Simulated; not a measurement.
An input for the program (ThSiAu):

Contents of input.yaml:

```yaml
crystal:
  lattice:
    - [4.248591, 0.061237, 0.010499]
    - [-2.071262, 3.708332, -0.013907]
    - [0.010263, -0.009772, 4.120594]
  atoms:
    - { symbol: Th, position_ang: [0.0, 0.0, 0.0] }
    - { symbol: Au, position_ang: [2.147104834, 1.272049333, 2.062660667] }
    - { symbol: Si, position_ang: [0.040487166, 2.487747667, 2.054525333] }
hamiltonian:
  xc: rpbe
  pseudopotentials: { kind: paw, level: accurate }
  dispersion: rvv10
kpoints:
  mp_grid: { grid: [7, 7, 7] }
scf:
  occupations: { method: methfessel_paxton, width: 0.025 }
output:
  forces: true
  stress: true
  eigenvalues: true
```

Potentials or basis: built-in PAW accurate.

Run with:

```sh
$ dft run input.yaml --threads 2 --pin off --max-ram 5120MiB --backend cpu --events-out ev --progress --plain --runs-dir out
```

Problem. Does this run start?

Solution. The run stopped without a result. It printed:

Output:

```text
Error: inconsistent input (hamiltonian.dispersion, hamiltonian.xc): `dispersion: rvv10` has no canonical (b, C) pairing for the chosen semilocal exchange/correlation — only rPW86-x + PBE96-c (the original rVV10) and r²SCAN are tabulated
```

Timing: the run behind this (3 atoms in its input) lasted 0.02 s of wall time on 2 threads of Arm Neoverse V2. The host was shared with other jobs. The program was a development build.
